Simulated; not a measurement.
**InP3: field gradients as cell or settings change**

Aim: follow the field gradients at the nuclei of InP3 through further changes. The cell is a structure deposited in the COD. Planned: ions relaxed at fixed cell; a check of ecutrho_ratio with width; functional r2SCAN at the relaxed positions; a check of xc.

Program: an electronic-structure code. Level of theory: DFT, PBE, plane-wave PAW, default files, scalar-relativistic, as far as a step names no other. These are calculated values, not measurements.

**1. The system as given**

The structure is trigonal, space group R-3m (No. 166). Conventional cell: a = 7.449 Å, b = 7.449 Å, c = 9.885 Å, α = 90.00°, β = 90.00°, γ = 120.00°. In (site symmetry 3m) has 6 P at 2.64 to 2.90 Å as nearest neighbours. P (site symmetry m) is surrounded by 2 P at 2.20 Å and 2 In at 2.64 to 2.90 Å.

Coordinates:

```xyz
8
Lattice="3.7245 2.1503 3.2950 -3.7245 2.1503 3.2950 0.0000 -4.3007 3.2950" Properties=species:S:1:pos:R:3 pbc="T T T"
In    0.0000    0.0000    2.7233
In    0.0000    0.0000    7.1617
P     2.0667   -1.1932    6.0430
P     0.0000    2.3864    6.0430
P    -2.0667   -1.1932    6.0430
P    -2.0667    1.1932    3.8420
P     2.0667    1.1932    3.8420
P     0.0000   -2.3864    3.8420
```

The earlier run gave: no gap over 0.1 eV on the mesh, largest force 0.155 eV/Å, pressure 3.0 GPa.

Like atoms gathered into sites:

| site | atoms | first shell | V_zz (10²¹ V/m²) | η | C_Q (MHz) |
| --- | --- | --- | --- | --- | --- |
| In | 1, 2 | 6 P at 2.64–2.90 Å | 6.16 | 0.00 | 115 (¹¹⁵In) |
| P | 3, 4, 5, 6, … | 2 P at 2.20 Å, 1 In at 2.64 Å; also 1 In at 2.90 Å | -4.75 | 0.89 | – |

V_zz is the principal component of the electric field gradient with the largest magnitude, η = (V_xx − V_yy)/V_zz and C_Q = eQV_zz/h. Quadrupole moments are those of Pyykkö's year-2017 table. A dash under C_Q marks elements without a common quadrupolar isotope.

**2. Ions relaxed at fixed cell**

Contents of input.yaml:

```yaml
crystal:
  lattice:
    - [3.7244993001, 2.1503406735, 3.295]
    - [-3.7244993001, 2.1503406735, 3.295]
    - [0.0, -4.300681347, 3.295]
  atoms:
    - { symbol: In, position: [0.2755, 0.2755, 0.2755] }
    - { symbol: In, position: [0.7245, 0.7245, 0.7245] }
    - { symbol: P, position: [0.7963, 0.2414, 0.7963] }
    - { symbol: P, position: [0.7963, 0.7963, 0.2414] }
    - { symbol: P, position: [0.2414, 0.7963, 0.7963] }
    - { symbol: P, position: [0.2037, 0.7586, 0.2037] }
    - { symbol: P, position: [0.7586, 0.2037, 0.2037] }
    - { symbol: P, position: [0.2037, 0.2037, 0.7586] }
kpoints:
  mp_grid: { grid: [9, 9, 9] }
scf:
  occupations: { method: fermi_dirac, width: 0.05 }
hamiltonian:
  xc: pbe
  pseudopotentials: { kind: paw }
output:
  forces: true
  stress: true
  populations: true
  efg: { quadrupole_moments_barn: { In: 0.772 }, contact_densities: true }
  write_density: true
  write_potential: true
  elf: true
  volumetric_format: npy
relax:
  f_tol: 0.02
  max_steps: 60
```

Started as:

```sh
$ dft run input.yaml --threads 1 --pin off --max-ram 3072MiB --backend cpu --events-out ev --progress --plain --runs-dir out
```

The program printed:

```text
Warning: output.stress: scf.convergence.dr2_threshold = 1e-7 eV (the SCF's general default) is looser than the 8e-10 eV advised for a printed stress (1e-10 eV for each atom of the cell: 8). What an SCF threshold leaves in a stress goes as its square root, and in the free energy as the threshold itself, and one threshold admits the most on a small cell: of the crystals measured, under no hybrid functional and no lock of the moments, on runs that ended without the residual-converged pass, on stresses that held no estimate of that error, the worst erred by over 100 MPa in a component at 1e-7 eV an atom and by under 5 at 1e-10. Every solve of this run answers to scf.convergence.dr2_threshold, and the tensor of one is reported: a single SCF on the reported geometry and on this run's grids (its basis.xc_grid and basis.ecutrho_ratio typed), with scf.convergence.dr2_threshold at 8e-10 eV or tighter, prints it and tightens no other solve. Else set scf.convergence.dr2_threshold to 8e-10 eV or tighter. The threshold is an SCF's pass mark: one that does not reach it within its budget of iterations ends unconverged, or closes short of it on a stop that the run arms, and scf.convergence.dr2_threshold's page says what that costs each kind of run
Warning: RAYON_NUM_THREADS=1 ignored (pool sized by the plan → 1); use --threads N
In: output.efg is read without spin–orbit coupling, which moves field gradients at and beside such atoms by some per cent and up to a factor of two; PAW files take it under magnetization.noncollinear and magnetization.spin_orbit
Engine: dft, x86_64-unknown-linux-gnu
Pseudopotentials: kind: paw
Pseudopotential: In, paw, valence charge 13, recommended cutoff 420 eV (normal), In.paw
Pseudopotential: P, paw, valence charge 5, recommended cutoff 420 eV (normal), P.paw
Functional definition: PBE
  parameter kappa = 0.804
  parameter beta = 0.06672455060314922
  exchange = pbe_x(kappa = kappa, mu = beta*pi^2/3)
  correlation = pbe_c(beta = beta)
Crystal: 8 atoms, lattice volume = 158.337 Å³
Basis set: ecut = 420 eV, 3089 PW (Γ), exchange–correlation on 80×80×80 points (8 copies of the dense FFT grid, shifted against one another)
Bands: 36, of which v1, the nominal top of the filled ones, is band 28 counted from 1 (27 counted from 0)
Symmetry: 12 space group operations
Space group: R-3m (ITA 166), of the structure as read, at distance tolerance 5.4e-5 Å
k-points: 85 of 729
Non-local potential: In, projectors of the file, l = 0: 2, l = 1: 2, l = 2: 2, l = 3: 2
Non-local potential: P, projectors of the file, l = 0: 2, l = 1: 2, l = 2: 2
PAW form: soft (Blöchl's): semilocal exchange-correlation on the pseudo side does not see the compensation charge
PAW one-centre angular grid: In, 590 points (default); XC on 64 Gauss nodes
PAW one-centre angular grid: P, 110 points (default); XC on 64 Gauss nodes
Initial density: superposition of atomic densities (neutral atoms: chi_scale 0, normalization atom), corrected by the library's trained network
Initial wavefunctions: pseudopotential atomic-orbital guess
Functional: x = pbe(κ = 0.804, μ = 0.2195149727645171), c = pbe(β = 0.06672455060314922)
SCF iter   1: F=—  HF=-15730.387279 eV  |F-HF|=—  |Δ(HF+E_count)|=         —  Δρ=2.47e-3  dr2=1.09e-2  ethr=1.77e-3  ⟨swp⟩=9.7  Hψ=17413  notcnv=0  defer=19
preconditioner: auto → Kerker (q_TF=auto, 2.294 Å⁻¹)  [metal: Δε(μ)=0.042 eV  Ē_g=11.686 eV  σ=0.050 eV  W_gap=0.20  n_scr=26 (ndim 8)  ℏωp=22.1 eV  f_vac=0.000  D(μ)=1.11/eV (n_scr^D=0)]
SCF iter   2: F=—  HF=-15730.385477 eV  |F-HF|=—  |Δ(HF+E_count)|=   1.80e-3  Δρ=1.40e-3  dr2=4.04e-3  ethr=1.95e-5  ⟨swp⟩=2.3  Hψ=6259  notcnv=0  defer=124
SCF iter   3: F=—  HF=-15730.385085 eV  |F-HF|=—  |Δ(HF+E_count)|=   3.93e-4  Δρ=3.52e-4  dr2=1.86e-4  ethr=7.22e-6  ⟨swp⟩=2.1  Hψ=4325  notcnv=0  defer=124
SCF iter   4: F=—  HF=-15730.385080 eV  |F-HF|=—  |Δ(HF+E_count)|=   4.83e-6  Δρ=1.57e-4  dr2=3.73e-5  ethr=3.33e-7  ⟨swp⟩=2.0  Hψ=5279  notcnv=0  defer=124
iter 5 did not close the SCF: its close was put off for the readings that it lacked (scf_convergence_deferred on its scf_iter line)
SCF iter   5: F=-15730.385089 eV  HF=-15730.385089 eV  |F-HF|=1.58e-7  |Δ(HF+E_count)|=   9.39e-6  Δρ=3.77e-5  dr2=2.94e-6  ethr=6.67e-8  ⟨swp⟩=2.5  Hψ=5731  notcnv=0  defer=124
SCF iter   6: F=-15730.385090 eV  HF=-15730.385090 eV  |F-HF|=3.59e-9  |Δ(HF+E_count)|=   5.47e-7  Δρ=1.37e-5  dr2=4.59e-7  ethr=5.26e-9  ⟨swp⟩=10.0  Hψ=23188  notcnv=0
SCF 1 converged in 6 iterations: F = -15730.385090 eV  dr2 = 4.59e-7
relax step   1: F+E_penalty+E_count = -15730.38508963 eV  Δ(F+E_penalty+E_count) = +0.000e0 eV  max|allowed force component| = 1.299e-1 eV/Å  Δτ_max = 0.0000 Å  (6 SCF iters, dr2 threshold 1.00e-5 eV, accepted)
Initial density: handed on by an earlier stage of this run
Initial wavefunctions: those handed on with the density
iter 1 solved again at ethr=9.91e-7 eV; its pass at ethr=3.10e-3 eV (dr2=5.55e-4 eV) is discarded
SCF iter   1: F=—  HF=-15730.388611 eV  |F-HF|=—  |Δ(HF+E_count)|=         —  Δρ=7.67e-4  dr2=5.81e-4  ethr=9.91e-7  ⟨swp⟩=3.0  Hψ=11408  notcnv=0  defer=172
preconditioner: auto → Kerker (q_TF=auto, 2.294 Å⁻¹)  [metal: Δε(μ)=0.014 eV  Ē_g=11.664 eV  σ=0.050 eV  W_gap=0.07  n_scr=26 (ndim 8)  ℏωp=22.1 eV  f_vac=0.000  D(μ)=1.22/eV (n_scr^D=6)]
SCF iter   2: F=—  HF=-15730.388433 eV  |F-HF|=—  |Δ(HF+E_count)|=   1.78e-4  Δρ=3.57e-4  dr2=1.30e-4  ethr=9.91e-7  ⟨swp⟩=2.0  Hψ=4040  notcnv=0  defer=172
SCF iter   3: F=—  HF=-15730.388405 eV  |F-HF|=—  |Δ(HF+E_count)|=   2.84e-5  Δρ=6.53e-5  dr2=8.69e-6  ethr=2.33e-7  ⟨swp⟩=2.2  Hψ=5229  notcnv=0  defer=172
SCF iter   4: F=-15730.388405 eV  HF=-15730.388405 eV  |F-HF|=1.16e-8  |Δ(HF+E_count)|=   4.66e-7  Δρ=1.40e-5  dr2=6.99e-7  ethr=1.88e-9  ⟨swp⟩=10.2  Hψ=23930  notcnv=0
SCF 2 converged in 4 iterations: F = -15730.388405 eV  dr2 = 6.99e-7
relax step   2: F+E_penalty+E_count = -15730.38840461 eV  Δ(F+E_penalty+E_count) = -3.315e-3 eV  max|allowed force component| = 4.205e-2 eV/Å  Δτ_max = 0.0137 Å  (4 SCF iters, dr2 threshold 1.05e-6 eV, accepted)
SCF iter   1: F=—  HF=-15730.388964 eV  |F-HF|=—  |Δ(HF+E_count)|=         —  Δρ=2.52e-4  dr2=1.55e-4  ethr=1.45e-6  ⟨swp⟩=3.1  Hψ=8201  notcnv=0  defer=174
preconditioner: auto → Kerker (q_TF=auto, 2.294 Å⁻¹)  [metal: Δε(μ)=0.015 eV  Ē_g=11.656 eV  σ=0.050 eV  W_gap=0.08  n_scr=26 (ndim 8)  ℏωp=22.1 eV  f_vac=0.000  D(μ)=1.23/eV (n_scr^D=6)]
SCF iter   2: F=—  HF=-15730.388943 eV  |F-HF|=—  |Δ(HF+E_count)|=   2.04e-5  Δρ=1.42e-4  dr2=4.86e-5  ethr=2.77e-7  ⟨swp⟩=1.4  Hψ=3847  notcnv=0  defer=174
SCF iter   3: F=—  HF=-15730.388922 eV  |F-HF|=—  |Δ(HF+E_count)|=   2.14e-5  Δρ=1.66e-5  dr2=5.85e-7  ethr=8.68e-8  ⟨swp⟩=2.0  Hψ=4017  notcnv=0  defer=174
SCF iter   4: F=—  HF=-15730.388922 eV  |F-HF|=—  |Δ(HF+E_count)|=   8.21e-8  Δρ=5.12e-6  dr2=1.07e-7  ethr=1.79e-10  ⟨swp⟩=11.0  Hψ=21625  notcnv=0
SCF iter   5: F=-15730.388922 eV  HF=-15730.388922 eV  |F-HF|=1.67e-9  |Δ(HF+E_count)|=   8.44e-9  Δρ=2.03e-6  dr2=1.35e-8  ethr=1.79e-10  ⟨swp⟩=10.0  Hψ=19158  notcnv=0
SCF 3 converged in 5 iterations: F = -15730.388922 eV  dr2 = 1.35e-8
relax step   3: F+E_penalty+E_count = -15730.38892171 eV  Δ(F+E_penalty+E_count) = -5.171e-4 eV  max|allowed force component| = 7.039e-3 eV/Å  Δτ_max = 0.0034 Å  (5 SCF iters, accepted)
NSCF: frozen V_eff on 85 k-points
the band table was solved once a step of the walk had ended and its energy, with any forces and stress, was formed, with the checks that follow a solve (15478 applications of the Hamiltonian). They found nothing against the state; the energy, forces and stress were not computed again (output.eigenvalues in the input reference)
SCF converged after 5 iterations
Free energy (F): -15730.388922 eV
Harris-Foulkes:  -15730.388922 eV  (|F-HF|=1.67e-9)
Internal energy: -15730.378948 eV  (E = F + TS)
E sigma→0 (E₀):  -15730.383935 eV
Entropy (-TS):   -0.009974 eV (-1.247 meV/atom)
Fermi energy:    8.488279 eV
--- Per-component energies (eV) ---
  E_band       = -12.437445
  E_kinetic    = 908.418077
  E_local      = -2847.450265  (includes V_loc(G=0)·N_el)
  E_nonlocal   = 938.812583
  E_hartree    = 1102.672995
  E_xc         = -799.472368
  E_vxc        = -563.383967  (∫ρ·V_xc dr)
  E_paw        = -11727.421965  (= ΣΔE_a)
  E_vpaw       = -654.181280  (= ΣTr[D̂ρ^β])
  E_aug_tail   = 0.000069  (compensation charges beyond the density's cutoff)
  E_ewald      = -3305.938075
  E_smearing   = -0.009974  (= −TS)
  E_closure    = -0.000000  (closes the sum)
  Σ components = -15730.388922   (vs F -15730.388922, Δ=0.00e0)
--- Forces (eV/Å), atoms counted from 1 ---
  atom   1  In     0.00000000    -0.00000000    -0.00340968
  atom   2  In     0.00000000     0.00000000     0.00340968
  atom   3  P      0.00609638    -0.00351975    -0.00323051
  atom   4  P     -0.00000000     0.00703949    -0.00323051
  atom   5  P     -0.00609638    -0.00351975    -0.00323051
  atom   6  P     -0.00609638     0.00351975     0.00323051
  atom   7  P      0.00609638     0.00351975     0.00323051
  atom   8  P      0.00000000    -0.00703949     0.00323051
  max |Σ_I F_I| component: 9.63e-17 eV/Å
--- Stress (GPa, compression-positive) ---
        2.659838       0.000000       0.000000
        0.000000       2.659838       0.000000
        0.000000       0.000000       2.474203
  P = ⅓ Tr σ = 2.5980 GPa (25.980 kbar)
--- PAW observables at the nuclei: V_zz in 10²¹ V/m², potentials from the cell's mean, atoms counted from 1 ---
  atom   1  In V_zz =    +5.725627   η = 0.0000   by run symmetry: allowed   C_q = +106.8796 MHz
            electrostatic potential = -7937.462176 V   contact ρ = 1133010.273247 e/Å³
  atom   2  In V_zz =    +5.725627   η = 0.0000   by run symmetry: allowed   C_q = +106.8796 MHz
            electrostatic potential = -7937.462176 V   contact ρ = 1133010.273247 e/Å³
  atom   3  P  V_zz =    -4.852206   η = 0.8677   by run symmetry: allowed
            electrostatic potential = -1495.626238 V   contact ρ = 16025.048531 e/Å³
  atom   4  P  V_zz =    -4.852206   η = 0.8677   by run symmetry: allowed
            electrostatic potential = -1495.626238 V   contact ρ = 16025.048531 e/Å³
  atom   5  P  V_zz =    -4.852206   η = 0.8677   by run symmetry: allowed
            electrostatic potential = -1495.626238 V   contact ρ = 16025.048531 e/Å³
  atom   6  P  V_zz =    -4.852206   η = 0.8677   by run symmetry: allowed
            electrostatic potential = -1495.626238 V   contact ρ = 16025.048531 e/Å³
  atom   7  P  V_zz =    -4.852206   η = 0.8677   by run symmetry: allowed
            electrostatic potential = -1495.626238 V   contact ρ = 16025.048531 e/Å³
  atom   8  P  V_zz =    -4.852206   η = 0.8677   by run symmetry: allowed
            electrostatic potential = -1495.626238 V   contact ρ = 16025.048531 e/Å³
--- Band table (eV; the first three rows and the last of 85) ---
  k-point 0: bands = ["-6.0512", "-6.0512", "-5.9208", "-5.9208", "-5.8404", "-5.8223", "-5.8079", "-5.8079", "-5.7851", "-5.7851", "-5.7438", "-2.9780", "-2.9780", "0.2059", "0.2059", "0.6392", "1.8221", "3.3891", "3.3891", "4.0994", "5.0278", "5.0278", "5.3198", "6.2517", "6.2517", "6.4485", "7.7478", "7.7478", "8.2439", "8.2841", "10.5833", "10.8518", "10.8518", "12.1524", "13.1018", "13.1018"]
  k-point 1: bands = ["-6.0558", "-6.0469", "-5.9233", "-5.9184", "-5.8414", "-5.8326", "-5.8077", "-5.8074", "-5.7898", "-5.7863", "-5.6772", "-3.0759", "-2.9630", "0.0376", "0.1571", "0.7812", "1.9711", "3.2762", "3.4369", "4.1576", "4.9612", "5.2273", "5.2477", "5.8312", "6.1868", "6.9305", "7.2940", "7.6638", "8.1146", "9.0517", "10.7308", "10.9573", "11.0647", "12.2590", "12.8101", "13.2108"]
  k-point 2: bands = ["-6.0617", "-6.0351", "-5.9307", "-5.9150", "-5.8454", "-5.8381", "-5.8070", "-5.8058", "-5.7920", "-5.7895", "-5.5262", "-3.3357", "-2.9231", "-0.1495", "0.0292", "0.8917", "2.3356", "3.1614", "3.6022", "4.1341", "4.6926", "5.0342", "5.7502", "5.7508", "6.1549", "6.4016", "7.3471", "7.4459", "8.5610", "9.9141", "10.9244", "11.3943", "11.6011", "12.0301", "12.5853", "13.2929"]
  k-point 84: bands = ["-5.9888", "-5.9135", "-5.9023", "-5.8952", "-5.8938", "-5.8314", "-5.8277", "-5.8255", "-5.8006", "-5.7995", "-4.6246", "-3.4364", "-3.4009", "-1.1129", "-1.0429", "0.1118", "1.3437", "1.5514", "4.9690", "5.5000", "5.5350", "6.4422", "6.7033", "7.3769", "8.1693", "8.3170", "8.5089", "8.5753", "10.2607", "10.2710", "10.2977", "10.4203", "10.5705", "10.8201", "10.9180", "11.6316"]
--- Relaxed structure (3 steps of the walk, 3 accepted, 0 SCFs on fresh bases) ---
  F+E_penalty+E_count = -15730.38892171 eV   max|allowed force component| = 7.039e-3 eV/Å
  atoms:
    - { symbol: In, position: [0.2740975717202495, 0.2740975717202495, 0.27409757172024957] }
    - { symbol: In, position: [0.7259024282797505, 0.7259024282797505, 0.7259024282797507] }
    - { symbol: P, position: [0.7953452762210836, 0.24183753701830912, 0.7953452762210839] }
    - { symbol: P, position: [0.7953452762210836, 0.7953452762210836, 0.24183753701830935] }
    - { symbol: P, position: [0.24183753701830912, 0.7953452762210836, 0.7953452762210839] }
    - { symbol: P, position: [0.2046547237789162, 0.7581624629816908, 0.20465472377891636] }
    - { symbol: P, position: [0.7581624629816908, 0.2046547237789162, 0.20465472377891636] }
    - { symbol: P, position: [0.20465472377891625, 0.20465472377891625, 0.7581624629816909] }
--- Löwdin populations: 8 sites ---
  site symbol       q [e]
     0     In     12.8566
     1     In     12.8566
     2      P      4.9812
     3      P      4.9812
     4      P      4.9812
     5      P      4.9812
     6      P      4.9812
     7      P      4.9812
  spilling = 0.007132 (of n_electrons = 56.000000)
```

Run time: 61 s. Hardware: 1 thread of Intel Xeon Platinum 8488C (Sapphire Rapids), shared host; peak memory 0.76 GiB.

Step by step:

| step | energy change (eV) | largest force component (eV/Å) |
| --- | --- | --- |
| 1 | 0.0000 | 0.130 |
| 2 | -0.0033 | 0.042 |
| 3 | -0.0038 | 0.007 |

Atom 2 and its like (In) moved farthest, 0.014 Å; the mean move was 0.009 Å.

State: no gap over 0.1 eV on the mesh, largest force 0.008 eV/Å, pressure 2.6 GPa.

Against step 1 (V_zz in 10²¹ V/m²):

| site | atoms | V_zz, PBE | V_zz, PBE relaxed | η, PBE | η, PBE relaxed |
| --- | --- | --- | --- | --- | --- |
| In | 1, 2 | 6.16 | 5.73 | 0.00 | 0.00 |
| P | 3, 4, 5, … | -4.75 | -4.85 | 0.89 | 0.87 |

Like atoms gathered into sites:

```tsv
site	atoms	first shell	V_zz (10²¹ V/m²)	η	C_Q (MHz)
In	1, 2	6 P at 2.64–2.89 Å	5.73	0.00	107 (¹¹⁵In)
P	3, 4, 5, 6, …	2 P at 2.21 Å, 1 In at 2.64 Å; also 1 In at 2.89 Å	-4.85	0.87	–
```

Direction of the V_zz axis (Cartesian unit vector):

| site | atom | x | y | z |
| --- | --- | --- | --- | --- |
| In | 1 | 0.00 | 0.00 | 1.00 |
| P | 3 | -0.62 | 0.36 | 0.70 |

The sizes of the gradients above 0.15 moved by 7 % at In (6.16 to 5.73).

Axes a, b and c in the maps are those of this run's conventional cell (a, b, c = 7.449, 7.449, 9.885 Å).

Density in a lattice plane of the grid's cell (edges 7.45 and 7.45 Å, at 0.056 of the third edge), which holds In and P.

Values in e/Å³, 12 rows by 12 columns:
```
 0.16  0.52  0.49  0.61  0.22  0.06  0.06  0.22  0.59  0.50  0.53  0.16
 0.45  0.49  0.21  0.63  0.18  0.09  0.17  0.64  0.21  0.47  0.46  0.22
 0.55  0.61  0.63  0.30  0.18  0.18  0.29  0.64  0.60  0.55  0.33  0.33
 0.22  0.22  0.18  0.18  0.26  0.18  0.17  0.22  0.22  0.25  0.28  0.25
 0.06  0.06  0.09  0.18  0.18  0.09  0.06  0.06  0.11  0.22  0.21  0.11
 0.04  0.06  0.17  0.29  0.17  0.06  0.04  0.07  0.22  0.39  0.22  0.07
 0.06  0.22  0.64  0.64  0.22  0.06  0.07  0.37  3.03  2.91  0.36  0.07
 0.22  0.59  0.21  0.60  0.22  0.11  0.22  3.03 12.00  3.14  0.24  0.11
 0.55  0.50  0.47  0.55  0.25  0.22  0.39  2.91  3.14  0.45  0.22  0.25
 0.45  0.53  0.46  0.33  0.28  0.21  0.22  0.36  0.24  0.22  0.28  0.33
 0.16  0.16  0.22  0.33  0.25  0.11  0.07  0.07  0.11  0.25  0.33  0.22
 0.07  0.16  0.45  0.55  0.22  0.06  0.04  0.06  0.22  0.55  0.45  0.16
```
Columns run along the first of these edges and rows up along the second, over one cell in 12 and 12 even steps from the bottom left corner. Atoms in the plane (fractional): In at (0.67, 0.33), P at (0.15, 0.85), P at (0.70, 0.85), P at (0.15, 0.30).

ELF in the same plane.

Values, 12 rows by 12 columns:
```
0.22 0.64 0.25 0.58 0.56 0.09 0.09 0.56 0.56 0.24 0.64 0.23
0.70 0.25 0.06 0.88 0.51 0.15 0.51 0.89 0.01 0.26 0.69 0.30
0.78 0.58 0.88 0.69 0.22 0.21 0.71 0.89 0.56 0.77 0.54 0.53
0.43 0.56 0.51 0.22 0.21 0.21 0.51 0.56 0.44 0.49 0.53 0.48
0.07 0.09 0.15 0.21 0.21 0.15 0.09 0.07 0.20 0.52 0.53 0.20
0.03 0.09 0.51 0.71 0.51 0.09 0.03 0.11 0.22 0.21 0.22 0.11
0.07 0.56 0.89 0.89 0.56 0.07 0.11 0.23 0.16 0.16 0.23 0.11
0.43 0.56 0.01 0.56 0.44 0.20 0.22 0.16 0.00 0.15 0.23 0.20
0.78 0.24 0.26 0.77 0.49 0.52 0.21 0.16 0.15 0.24 0.52 0.48
0.70 0.64 0.69 0.54 0.53 0.53 0.22 0.23 0.23 0.52 0.53 0.53
0.22 0.23 0.30 0.53 0.48 0.20 0.11 0.11 0.20 0.48 0.53 0.29
0.05 0.22 0.70 0.78 0.43 0.07 0.03 0.07 0.43 0.78 0.70 0.22
```
Columns run along the first of these edges and rows up along the second, over one cell in 12 and 12 even steps from the bottom left corner. Atoms in the plane (fractional): In at (0.67, 0.33), P at (0.15, 0.85), P at (0.70, 0.85), P at (0.15, 0.30).

Both are smooth fields of the valence electrons: close to the nuclei they are not physical.

The highest ELF values outside the cores: 0.94 beside P, off the lines to its neighbours, 0.8 Å from P; 0.94 in the shell around P, 0.8 Å from P; 0.92 on the P–In line, 0.9 Å from P.

(Continued in part 2 of 3.)
